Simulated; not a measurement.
# HfSi: one candidate structure, part 3 of 3

Aim: relax HfSi from this start, structure reported for this formula (Pnma, No. 62), and see where it ends.

DFT PBE, scalar-relativistic, plane waves, PAW. Earlier steps stand in the parts before.

## (4) Full relaxation

input.yaml reads:

```yaml
crystal:
  lattice:
    - [6.8876860752, 0.0, 0.0]
    - [0.0, 3.8038998501, 0.0]
    - [0.0, 0.0, 5.2444900952]
  atoms:
    - { symbol: Hf, position: [0.1753062499, 0.25, 0.1264305827] }
    - { symbol: Hf, position: [0.3246937501, 0.75, 0.6264305827] }
    - { symbol: Hf, position: [0.6753062499, 0.25, 0.3735694173] }
    - { symbol: Hf, position: [0.8246937501, 0.75, 0.8735694173] }
    - { symbol: Si, position: [0.0431498692, 0.25, 0.6399383319] }
    - { symbol: Si, position: [0.4568501308, 0.75, 0.1399383319] }
    - { symbol: Si, position: [0.5431498692, 0.25, 0.8600616681] }
    - { symbol: Si, position: [0.9568501308, 0.75, 0.3600616681] }
basis:
  ecutwfc: 420
kpoints:
  mp_grid: { grid: [6, 10, 8] }
hamiltonian:
  xc: pbe
scf:
  occupations: { method: gaussian, width: 0.1 }
output:
  forces: true
  stress: true
  eigenvalues: true
relax:
  adjacent_minimum: "off"
  f_tol: 0.01
  max_steps: 80
  cell: { stress_tol: 0.05 }
```

Run with:

```
> dft run input.yaml --threads 1 --pin off --max-ram 2560MiB --backend cpu --events-out ev --progress --plain --runs-dir out
```

Log:

```text
Warning: RAYON_NUM_THREADS=1 ignored (pool sized by the plan → 1); use --threads N
[... 9 set-up lines as earlier in the session ...]
Crystal: 8 atoms, lattice volume = 137.406 Å³
Basis set: ecut = 420 eV, 2683 PW (Γ), exchange–correlation on 96×54×72 points (8 copies of the dense FFT grid, shifted against one another)
Bands: 72, of which v1, the nominal top of the filled ones, is band 60 counted from 1 (59 counted from 0)
[... 1 set-up line as earlier in the session ...]
Space group: Pnma (ITA 62), of the structure as read, at distance tolerance 5.2e-5 Å
k-points: 120 of 480
[... 8 set-up lines as earlier in the session ...]
SCF iter   1: F=—  HF=-65435.196186 eV  |F-HF|=—  |Δ(HF+E_count)|=         —  Δρ=2.84e-3  dr2=1.69e-2  ethr=1.77e-3  ⟨swp⟩=5.8  Hψ=30320  notcnv=0
preconditioner: auto → Kerker (q_TF=auto, 2.667 Å⁻¹)  [metal: Δε(μ)=0.030 eV  Ē_g=16.266 eV  σ=0.100 eV  W_gap=0.17  n_scr=42 (ndim 8)  ℏωp=33.5 eV  f_vac=0.000  D(μ)=1.74/eV (n_scr^D=8)]
SCF iter   2: F=—  HF=-65435.195059 eV  |F-HF|=—  |Δ(HF+E_count)|=   1.13e-3  Δρ=1.68e-3  dr2=5.32e-3  ethr=1.40e-5  ⟨swp⟩=2.0  Hψ=11251  notcnv=0
SCF iter   3: F=—  HF=-65435.194346 eV  |F-HF|=—  |Δ(HF+E_count)|=   7.13e-4  Δρ=2.98e-4  dr2=2.16e-4  ethr=4.44e-6  ⟨swp⟩=2.5  Hψ=11748  notcnv=0
SCF iter   4: F=—  HF=-65435.194222 eV  |F-HF|=—  |Δ(HF+E_count)|=   1.24e-4  Δρ=1.77e-4  dr2=5.70e-5  ethr=1.80e-7  ⟨swp⟩=2.0  Hψ=15173  notcnv=0
SCF iter   5: F=—  HF=-65435.194079 eV  |F-HF|=—  |Δ(HF+E_count)|=   1.42e-4  Δρ=5.33e-5  dr2=3.09e-6  ethr=4.75e-8  ⟨swp⟩=3.0  Hψ=13772  notcnv=0
SCF iter   6: F=—  HF=-65435.194079 eV  |F-HF|=—  |Δ(HF+E_count)|=   5.04e-7  Δρ=1.28e-5  dr2=3.01e-7  ethr=2.57e-9  ⟨swp⟩=2.0  Hψ=13255  notcnv=0
SCF iter   7: F=-65435.194079 eV  HF=-65435.194079 eV  |F-HF|=3.19e-8  |Δ(HF+E_count)|=   6.53e-9  Δρ=3.73e-6  dr2=3.63e-8  ethr=8.33e-11  ⟨swp⟩=8.7  Hψ=37460  notcnv=0
SCF 1 converged in 7 iterations: F = -65435.194079 eV  dr2 = 3.63e-8
relax step   1: F+E_penalty+E_count = -65435.19407872 eV  Δ(F+E_penalty+E_count) = +0.000e0 eV  max|allowed force component| = 3.290e-2 eV/Å  Δτ_max = 0.0000 Å  P = -0.051 GPa  Ω = 137.406 Å³  (7 SCF iters, dr2 threshold 1.00e-7 eV, accepted)
Crystal: 8 atoms, lattice volume = 137.434 Å³
Basis set: ecut = 420 eV, 2691 PW (Γ), exchange–correlation on 96×54×72 points (8 copies of the dense FFT grid, shifted against one another)
[... 2 set-up lines as earlier in the session ...]
iter 1 solved again at ethr=9.08e-7 eV; its pass at ethr=3.10e-3 eV (dr2=1.09e-3 eV) is discarded
SCF iter   1: F=—  HF=-65435.194275 eV  |F-HF|=—  |Δ(HF+E_count)|=         —  Δρ=1.07e-3  dr2=1.16e-3  ethr=9.08e-7  ⟨swp⟩=2.8  Hψ=38135  notcnv=0
preconditioner: auto → Kerker (q_TF=auto, 2.667 Å⁻¹)  [metal: Δε(μ)=0.014 eV  Ē_g=16.254 eV  σ=0.100 eV  W_gap=0.08  n_scr=42 (ndim 8)  ℏωp=33.5 eV  f_vac=0.000  D(μ)=1.77/eV (n_scr^D=8)]
SCF iter   2: F=—  HF=-65435.194031 eV  |F-HF|=—  |Δ(HF+E_count)|=   2.45e-4  Δρ=5.91e-4  dr2=4.75e-4  ethr=9.08e-7  ⟨swp⟩=1.0  Hψ=8642  notcnv=0
SCF iter   3: F=—  HF=-65435.193870 eV  |F-HF|=—  |Δ(HF+E_count)|=   1.60e-4  Δρ=8.22e-5  dr2=1.63e-5  ethr=3.96e-7  ⟨swp⟩=2.0  Hψ=10440  notcnv=0
SCF iter   4: F=—  HF=-65435.193732 eV  |F-HF|=—  |Δ(HF+E_count)|=   1.38e-4  Δρ=2.96e-5  dr2=1.08e-6  ethr=1.36e-8  ⟨swp⟩=2.0  Hψ=15076  notcnv=0
SCF iter   5: F=—  HF=-65435.193732 eV  |F-HF|=—  |Δ(HF+E_count)|=   5.35e-7  Δρ=1.73e-5  dr2=3.91e-7  ethr=3.39e-10  ⟨swp⟩=6.8  Hψ=38624  notcnv=0
SCF iter   6: F=-65435.193731 eV  HF=-65435.193731 eV  |F-HF|=1.33e-7  |Δ(HF+E_count)|=   2.52e-7  Δρ=8.19e-6  dr2=9.47e-8  ethr=3.26e-10  ⟨swp⟩=4.0  Hψ=28434  notcnv=0
SCF 2 converged in 6 iterations: F = -65435.193731 eV  dr2 = 9.47e-8
relax step   2: F+E_penalty+E_count = -65435.19373119 eV  Δ(F+E_penalty+E_count) = +3.475e-4 eV  max|allowed force component| = 5.893e-2 eV/Å  Δτ_max = 0.0091 Å  P = -0.071 GPa  Ω = 137.434 Å³  energy of the carried Pulay correction = -6.552e-6 eV  (6 SCF iters, dr2 threshold 4.07e-7 eV, rejected (line search))
Crystal: 8 atoms, lattice volume = 137.366 Å³
iter 1 solved again at ethr=4.33e-7 eV; its pass at ethr=3.10e-3 eV (dr2=5.20e-4 eV) is discarded
SCF iter   1: F=—  HF=-65435.195037 eV  |F-HF|=—  |Δ(HF+E_count)|=         —  Δρ=7.43e-4  dr2=5.37e-4  ethr=4.33e-7  ⟨swp⟩=2.5  Hψ=36752  notcnv=0
preconditioner: auto → Kerker (q_TF=auto, 2.668 Å⁻¹)  [metal: Δε(μ)=0.017 eV  Ē_g=16.254 eV  σ=0.100 eV  W_gap=0.09  n_scr=42 (ndim 8)  ℏωp=33.5 eV  f_vac=0.000  D(μ)=1.77/eV (n_scr^D=8)]
SCF iter   2: F=—  HF=-65435.194932 eV  |F-HF|=—  |Δ(HF+E_count)|=   1.06e-4  Δρ=4.05e-4  dr2=2.19e-4  ethr=4.33e-7  ⟨swp⟩=1.0  Hψ=8640  notcnv=0
SCF iter   3: F=—  HF=-65435.194859 eV  |F-HF|=—  |Δ(HF+E_count)|=   7.24e-5  Δρ=5.77e-5  dr2=8.67e-6  ethr=1.83e-7  ⟨swp⟩=2.0  Hψ=10387  notcnv=0
SCF iter   4: F=—  HF=-65435.194726 eV  |F-HF|=—  |Δ(HF+E_count)|=   1.33e-4  Δρ=2.75e-5  dr2=9.77e-7  ethr=7.22e-9  ⟨swp⟩=2.0  Hψ=15800  notcnv=0
SCF iter   5: F=—  HF=-65435.194725 eV  |F-HF|=—  |Δ(HF+E_count)|=   1.50e-6  Δρ=1.66e-5  dr2=2.93e-7  ethr=8.14e-10  ⟨swp⟩=2.0  Hψ=15849  notcnv=0
SCF iter   6: F=—  HF=-65435.194725 eV  |F-HF|=—  |Δ(HF+E_count)|=   1.20e-8  Δρ=3.66e-6  dr2=2.35e-8  ethr=2.44e-10  ⟨swp⟩=2.6  Hψ=13227  notcnv=0
SCF iter   7: F=—  HF=-65435.194725 eV  |F-HF|=—  |Δ(HF+E_count)|=   6.00e-9  Δρ=1.01e-6  dr2=1.05e-9  ethr=1.96e-11  ⟨swp⟩=2.3  Hψ=14987  notcnv=0
SCF iter   8: F=-65435.194725 eV  HF=-65435.194725 eV  |F-HF|=2.18e-11  |Δ(HF+E_count)|=  1.31e-10  Δρ=1.65e-7  dr2=3.14e-11  ethr=1.00e-12  ⟨swp⟩=3.1  Hψ=38837  notcnv=0
SCF 3 converged in 8 iterations: F = -65435.194725 eV  dr2 = 3.14e-11
relax step   3: F+E_penalty+E_count = -65435.19472497 eV  Δ(F+E_penalty+E_count) = -6.462e-4 eV  max|allowed force component| = 2.432e-3 eV/Å  Δτ_max = 0.0025 Å  P = -0.012 GPa  Ω = 137.366 Å³  energy of the carried Pulay correction = +9.162e-6 eV  (8 SCF iters, accepted)
Crystal: 8 atoms, lattice volume = 137.358 Å³
iter 1 solved again at ethr=3.52e-9 eV; its pass at ethr=3.10e-3 eV (dr2=4.22e-6 eV) is discarded
SCF iter   1: F=—  HF=-65435.194876 eV  |F-HF|=—  |Δ(HF+E_count)|=         —  Δρ=6.26e-5  dr2=4.95e-6  ethr=3.52e-9  ⟨swp⟩=3.0  Hψ=36881  notcnv=0
preconditioner: auto → Kerker (q_TF=auto, 2.668 Å⁻¹)  [metal: Δε(μ)=0.017 eV  Ē_g=16.255 eV  σ=0.100 eV  W_gap=0.09  n_scr=42 (ndim 8)  ℏωp=33.5 eV  f_vac=0.000  D(μ)=1.77/eV (n_scr^D=8)]
SCF iter   2: F=—  HF=-65435.194750 eV  |F-HF|=—  |Δ(HF+E_count)|=   1.26e-4  Δρ=3.71e-5  dr2=2.03e-6  ethr=3.52e-9  ⟨swp⟩=1.5  Hψ=8792  notcnv=0
SCF iter   3: F=—  HF=-65435.194749 eV  |F-HF|=—  |Δ(HF+E_count)|=   6.88e-7  Δρ=5.09e-6  dr2=4.68e-8  ethr=1.69e-9  ⟨swp⟩=2.0  Hψ=10550  notcnv=0
SCF iter   4: F=—  HF=-65435.194749 eV  |F-HF|=—  |Δ(HF+E_count)|=   1.34e-8  Δρ=2.61e-6  dr2=8.28e-9  ethr=1.17e-11  ⟨swp⟩=4.5  Hψ=32148  notcnv=0
SCF iter   5: F=-65435.194749 eV  HF=-65435.194749 eV  |F-HF|=3.93e-10  |Δ(HF+E_count)|=   9.66e-9  Δρ=1.41e-6  dr2=1.89e-9  ethr=6.90e-12  ⟨swp⟩=4.2  Hψ=29598  notcnv=0
SCF 4 converged in 5 iterations: F = -65435.194749 eV  dr2 = 1.89e-9
relax step   4: F+E_penalty+E_count = -65435.19474936 eV  Δ(F+E_penalty+E_count) = -2.439e-5 eV  max|allowed force component| = 1.311e-3 eV/Å  Δτ_max = 0.0004 Å  P = -0.002 GPa  Ω = 137.358 Å³  energy of the carried Pulay correction = +1.110e-5 eV  (5 SCF iters, dr2 threshold 1.40e-8 eV, accepted)
[... 1 set-up line as earlier in the session ...]
iter 1 solved again at ethr=1.70e-7 eV; its pass at ethr=3.10e-3 eV (dr2=2.04e-4 eV) is discarded
SCF iter   1: F=—  HF=-65435.194863 eV  |F-HF|=—  |Δ(HF+E_count)|=         —  Δρ=3.13e-6  dr2=4.26e-9  ethr=1.70e-7  ⟨swp⟩=3.0  Hψ=49420  notcnv=0
eigensolver tolerance schedule: the retry pair's looser diagonalisation over-reported the residual by 47722.94 of it (diagonalisation noise at an unbounded share of the residual, at the tolerance the schedule requests for it); recorded, not acted on — ethr = c·dr2/N_el stays at c = 1.0e-1
SCF iter   2: F=—  HF=-65435.194739 eV  |F-HF|=—  |Δ(HF+E_count)|=   1.24e-4  Δρ=1.68e-6  dr2=1.71e-9  ethr=3.55e-12  ⟨swp⟩=3.4  Hψ=23337  notcnv=0
SCF iter   3: F=—  HF=-65435.194739 eV  |F-HF|=—  |Δ(HF+E_count)|=  5.24e-10  Δρ=1.12e-6  dr2=7.06e-10  ethr=1.43e-12  ⟨swp⟩=2.0  Hψ=14291  notcnv=0
SCF iter   4: F=—  HF=-65435.194739 eV  |F-HF|=—  |Δ(HF+E_count)|=   1.10e-9  Δρ=2.62e-7  dr2=9.46e-11  ethr=1.00e-12  ⟨swp⟩=2.2  Hψ=10508  notcnv=0
SCF iter   5: F=-65435.194739 eV  HF=-65435.194739 eV  |F-HF|=1.46e-11  |Δ(HF+E_count)|=  1.46e-11  Δρ=1.21e-7  dr2=1.77e-11  ethr=1.00e-12  ⟨swp⟩=4.9  Hψ=31110  notcnv=0
SCF 5 converged in 5 iterations: F = -65435.194739 eV  dr2 = 1.77e-11
relax step   5: F+E_penalty+E_count = -65435.19473879 eV  Δ(F+E_penalty+E_count) = +1.058e-5 eV  max|allowed force component| = 1.311e-3 eV/Å  Δτ_max = 0.0000 Å  P = -0.002 GPa  Ω = 137.358 Å³  stress off target by 7.15e-3 GPa  SCF on the basis re-selected at this cell (its energy is not comparable with the rows above)  (5 SCF iters)
basis re-selected at this cell: Δ(F+E_penalty+E_count) = +1.058e-5 eV, ΔP = -0.000 GPa vs the last step (what re-selecting the basis moved, of the pressure what is left beyond the Pulay correction that the steps carried, after the strain that the cell walked since its last selection, with what the two solves' SCF thresholds leave and, on support functions, any second-order correction that the steps lacked; it is no measure of the basis error at this ecutwfc). This SCF's stress stands 7.15e-3 GPa from its target on what of the cell is left free (relax.cell.stress_tol is 5.00e-2 GPa) and its largest allowed force component is 1.31e-3 eV/Å (relax.f_tol is 1.00e-2 eV/Å): within both
SCF converged after 5 iterations
Free energy (F): -65435.194739 eV
Harris-Foulkes:  -65435.194739 eV  (|F-HF|=1.46e-11)
Internal energy: -65435.185882 eV  (E = F + TS)
E sigma→0 (E₀):  -65435.190311 eV
Entropy (-TS):   -0.008856 eV (-1.107 meV/atom)
Fermi energy:    17.471533 eV
--- Per-component energies (eV) ---
  E_band       = 64.910331
  E_kinetic    = 1865.959283
  E_local      = -23243.081482  (includes V_loc(G=0)·N_el)
  E_nonlocal   = -4875.750566
  E_hartree    = 10944.718027
  E_xc         = -1426.897763
  E_vxc        = -1260.552033  (∫ρ·V_xc dr)
  E_paw        = -29758.730065  (= ΣΔE_a)
  E_vpaw       = 5688.899329  (= ΣTr[D̂ρ^β])
  E_aug_tail   = 0.000019  (compensation charges beyond the density's cutoff)
  E_ewald      = -18941.403337
  E_smearing   = -0.008856  (= −TS)
  E_closure    = 0.000000  (closes the sum)
  Σ components = -65435.194739   (vs F -65435.194739, Δ=0.00e0)
--- Forces (eV/Å), atoms counted from 1 ---
  atom   1  Hf    -0.00031184     0.00000000    -0.00069379
  atom   2  Hf     0.00031184    -0.00000000    -0.00069379
  atom   3  Hf    -0.00031184     0.00000000     0.00069379
  atom   4  Hf     0.00031184    -0.00000000     0.00069379
  atom   5  Si    -0.00044460    -0.00000000    -0.00131064
  atom   6  Si     0.00044460     0.00000000    -0.00131064
  atom   7  Si    -0.00044460    -0.00000000     0.00131064
  atom   8  Si     0.00044460     0.00000000     0.00131064
  max |Σ_I F_I| component: 8.67e-18 eV/Å
--- Stress (GPa, compression-positive) ---
       -0.000671       0.000000      -0.000000
        0.000000      -0.007152       0.000000
       -0.000000       0.000000       0.000632
  P = ⅓ Tr σ = -0.0024 GPa (-0.024 kbar)
--- Band table (eV; the first three rows and the last of 120) ---
  k-point 0: bands = ["-44.4092", "-44.3969", "-44.3901", "-44.3832", "-13.2652", "-13.2632", "-13.2288", "-13.1637", "-13.1523", "-13.1354", "-13.0886", "-13.0408", "-12.9922", "-12.9878", "-12.9877", "-12.9278", "5.3658", "5.5804", "5.5906", "5.5931", "5.5944", "5.5955", "5.5975", "5.6012", "5.6034", "5.6052", "5.6056", "5.6056", "5.6078", "5.6098", "5.6108", "5.6123", "5.6136", "5.6157", "5.6160", "5.6179", "5.6242", "5.6252", "5.6257", "5.6261", "5.6326", "5.6350", "5.6398", "5.6400", "5.7224", "7.2879", "10.3583", "10.6173", "12.1447", "13.1519", "13.2034", "13.6818", "14.7275", "14.7558", "15.0563", "15.2840", "16.6659", "16.9236", "17.1651", "17.2239", "17.8206", "18.1103", "18.3587", "18.7119", "18.7387", "19.3751", "19.4136", "19.8869", "20.6867", "21.1404", "21.3482", "21.5774"]
  k-point 1: bands = ["-44.4085", "-44.3963", "-44.3909", "-44.3837", "-13.2834", "-13.2457", "-13.2090", "-13.1759", "-13.1591", "-13.1203", "-13.0848", "-13.0455", "-12.9996", "-12.9916", "-12.9874", "-12.9335", "5.4225", "5.5800", "5.5907", "5.5915", "5.5948", "5.5958", "5.5972", "5.6003", "5.6027", "5.6029", "5.6060", "5.6065", "5.6091", "5.6092", "5.6109", "5.6109", "5.6136", "5.6166", "5.6168", "5.6188", "5.6235", "5.6254", "5.6261", "5.6267", "5.6325", "5.6352", "5.6404", "5.6411", "5.7513", "7.2595", "10.3275", "10.7268", "11.7340", "13.0715", "13.6633", "13.6805", "14.5348", "14.9083", "14.9123", "15.4017", "16.8083", "17.0053", "17.0745", "17.1717", "17.7000", "18.0116", "18.4284", "18.5199", "18.7736", "19.4056", "19.4555", "19.8645", "20.5373", "20.7140", "21.2062", "22.0114"]
  k-point 2: bands = ["-44.4065", "-44.3948", "-44.3930", "-44.3851", "-13.2929", "-13.2215", "-13.2098", "-13.1691", "-13.1459", "-13.1119", "-13.0739", "-13.0590", "-13.0200", "-13.0025", "-12.9860", "-12.9481", "5.5252", "5.5797", "5.5878", "5.5906", "5.5955", "5.5966", "5.5967", "5.5984", "5.5997", "5.6013", "5.6064", "5.6070", "5.6086", "5.6091", "5.6093", "5.6129", "5.6129", "5.6169", "5.6177", "5.6216", "5.6218", "5.6259", "5.6278", "5.6287", "5.6327", "5.6353", "5.6416", "5.6433", "5.8913", "7.1537", "10.2505", "10.9982", "11.1872", "12.9083", "13.7002", "14.3115", "14.3435", "14.5822", "15.1095", "15.5636", "16.6681", "17.1011", "17.1470", "17.2958", "17.3311", "18.0227", "18.0565", "18.8151", "18.8389", "19.0877", "19.6560", "19.7095", "20.3825", "20.7436", "21.0208", "21.2558"]
  k-point 119: bands = ["-44.3932", "-44.3932", "-44.3932", "-44.3932", "-13.2726", "-13.2726", "-13.2726", "-13.2726", "-13.1143", "-13.1143", "-13.1143", "-13.1143", "-12.9857", "-12.9857", "-12.9857", "-12.9857", "5.5908", "5.5908", "5.5908", "5.5908", "5.5992", "5.5992", "5.5992", "5.5992", "5.6041", "5.6041", "5.6041", "5.6041", "5.6096", "5.6096", "5.6096", "5.6096", "5.6188", "5.6188", "5.6188", "5.6188", "5.6265", "5.6265", "5.6265", "5.6265", "5.6334", "5.6334", "5.6334", "5.6334", "8.7433", "8.7433", "8.7433", "8.7433", "12.4468", "12.4468", "12.4468", "12.4468", "14.7822", "14.7822", "14.7822", "14.7822", "15.7972", "15.7972", "15.7972", "15.7972", "19.3594", "19.3594", "19.3594", "19.3594", "20.3790", "20.3790", "20.3790", "20.3790", "21.2355", "21.2355", "21.2355", "21.2355"]
--- Relaxed structure (4 steps of the walk, 3 accepted, 1 SCFs on fresh bases) ---
  F+E_penalty+E_count = -65435.19473879 eV   max|allowed force component| = 1.311e-3 eV/Å   (the final SCF, on the basis selected at the relaxed cell)
  cell:  # Å, volume = 137.3579 Å³
    - [6.89646010264649, -1.2853318576263757e-34, -4.4986615016923154e-34]
    - [-1.153517975653253e-34, 3.7951243479921315, -2.1295716473598516e-34]
    - [-3.42541536151498e-34, -2.9360703098699827e-34, 5.248091602967815]
  atoms:
    - { symbol: Hf, position: [0.17572443047507133, 0.25, 0.126435706690636] }
    - { symbol: Hf, position: [0.3242755695249287, 0.7500000000000001, 0.626435706690636] }
    - { symbol: Hf, position: [0.6757244304750712, 0.25, 0.373564293309364] }
    - { symbol: Hf, position: [0.8242755695249288, 0.7500000000000001, 0.8735642933093641] }
    - { symbol: Si, position: [0.043118214858673884, 0.25, 0.6401298125023479] }
    - { symbol: Si, position: [0.4568817851413261, 0.7500000000000001, 0.14012981250234793] }
    - { symbol: Si, position: [0.5431182148586738, 0.25, 0.8598701874976521] }
    - { symbol: Si, position: [0.9568817851413262, 0.7500000000000001, 0.3598701874976521] }
```

Wall time 6.7 min (1 thread of Arm Neoverse V1, shared host); peak memory 0.98 GiB.

Relaxation path:

```
step  E - E(step 1) (eV/cell)  largest force component (eV/Å)  pressure (GPa)  volume (Å³)
   1                   0.0000                          0.0329           -0.05       137.41
   2                   0.0003                          0.0589           -0.07       137.43
   3                  -0.0006                          0.0024           -0.01       137.37
   4                  -0.0007                          0.0013            0.00       137.36
   5                  -0.0007                          0.0013            0.00       137.36
```

Step 1 is the start. Step 5 repeats the geometry before it on a plane-wave basis chosen anew for that cell, so its energy need not be comparable with the rows above. Step 2 was tried and not accepted.

|  | before | after | change |
| --- | --- | --- | --- |
| a (Å) | 6.888 | 6.896 | +0.1 % |
| b (Å) | 3.804 | 3.795 | -0.2 % |
| c (Å) | 5.244 | 5.248 | +0.1 % |
| volume (Å³/atom) | 17.18 | 17.17 | 0.0 % |
| shortest distance (Å) | 2.475 | 2.473 | -0.1 % |
| space group (0.01 Å) | Pnma | Pnma | same |

Forces and stress were held to the start's 8 operations: a distortion of lower symmetry was not tested.

## (5) Variant: dispersion d3bj, dr2_threshold 1.0e-08

input.yaml reads:

```yaml
crystal:
  lattice:
    - [6.8964601026, 0.0, 0.0]
    - [0.0, 3.795124348, 0.0]
    - [0.0, 0.0, 5.248091603]
  atoms:
    - { symbol: Hf, position: [0.1757244305, 0.25, 0.1264357067] }
    - { symbol: Hf, position: [0.3242755695, 0.75, 0.6264357067] }
    - { symbol: Hf, position: [0.6757244305, 0.25, 0.3735642933] }
    - { symbol: Hf, position: [0.8242755695, 0.75, 0.8735642933] }
    - { symbol: Si, position: [0.0431182149, 0.25, 0.6401298125] }
    - { symbol: Si, position: [0.4568817851, 0.75, 0.1401298125] }
    - { symbol: Si, position: [0.5431182149, 0.25, 0.8598701875] }
    - { symbol: Si, position: [0.9568817851, 0.75, 0.3598701875] }
basis:
  ecutwfc: 420
kpoints:
  mp_grid: { grid: [6, 10, 8] }
hamiltonian:
  xc: pbe
  dispersion: d3bj
scf:
  occupations: { method: gaussian, width: 0.1 }
  convergence: { dr2_threshold: 1.0e-08 }
output:
  forces: true
  eigenvalues: true
  stress: true
```

Run with:

```
> dft run input.yaml --threads 1 --pin off --max-ram 2560MiB --backend cpu --events-out ev --progress --plain --runs-dir out
```

Log, cut to the lines that bear on the results:

```text
Warning: output.stress: scf.convergence.dr2_threshold = 1e-8 eV is looser than the 8e-10 eV advised for a printed stress (1e-10 eV for each atom of the cell: 8). What an SCF threshold leaves in a stress goes as its square root, and in the free energy as the threshold itself, and one [...]
Warning: RAYON_NUM_THREADS=1 ignored (pool sized by the plan → 1); use --threads N
[...]
[... 3 set-up lines as earlier in the session ...]
[...]
  atom   2  Hf     0.00699702    -0.00000000    -0.00750432
  atom   3  Hf    -0.00699702    -0.00000000     0.00750432
  atom   4  Hf     0.00699702    -0.00000000     0.00750432
  atom   5  Si     0.00579915     0.00000000     0.01034905
  atom   6  Si    -0.00579915     0.00000000     0.01034905
  atom   7  Si     0.00579915    -0.00000000    -0.01034905
  atom   8  Si    -0.00579915     0.00000000    -0.01034905
[...]
--- Stress (GPa, compression-positive) ---
       -4.590506       0.000000       0.000000
        0.000000      -4.622039       0.000000
        0.000000       0.000000      -4.609382
  P = ⅓ Tr σ = -4.6073 GPa (-46.073 kbar)
--- Band table (eV; the first three rows and the last of 120) ---
[...]
```

Wall time 72 s (1 thread of Arm Neoverse V1, shared host); peak memory 0.95 GiB.

| run | ending | energy change | pressure (GPa) | gap (eV) | force (eV/Å) | cycles | time |
| --- | --- | --- | --- | --- | --- | --- | --- |
| step 4 | converged | 0 | 0.0 | 0.00 | 0.00 | - | 6.7 min |
| variant | converged | -471.5 meV/atom (offset of the dispersion model) | -4.6 | 0.00 | 0.01 | 8 | 72 s |

Changing the dispersion term and convergence setting moves the energy by -471.5 meV/atom, and the pressure goes from 0.0 to -4.6 GPa. The dispersion term adds attraction between atoms and pulls the pressure down.

## (6) Results

This closing draws on all 3 parts. Changes of volume or cell count from the first structure of part 1.

Formation energies count from the elements, computed with the same settings in runs not shown here.

| quantity | value |
| --- | --- |
| cell | a = 6.896 Å, b = 3.795 Å, c = 5.248 Å, α = 90.00°, β = 90.00°, γ = 90.00° |
| space group | Pnma (No. 62) |
| volume | 17.17 Å³/atom |
| gap on the mesh | none (metal) |
| formation energy from the elements | -0.813 eV/atom |

What this shows: The space group stayed Pnma, and from the first guess the volume went from 16.97 to 17.17 Å³/atom. With -0.81 eV/atom it lies under the elements, which doesn't yet make it stable against other compounds of them. Spin-orbit coupling is left out for Hf.
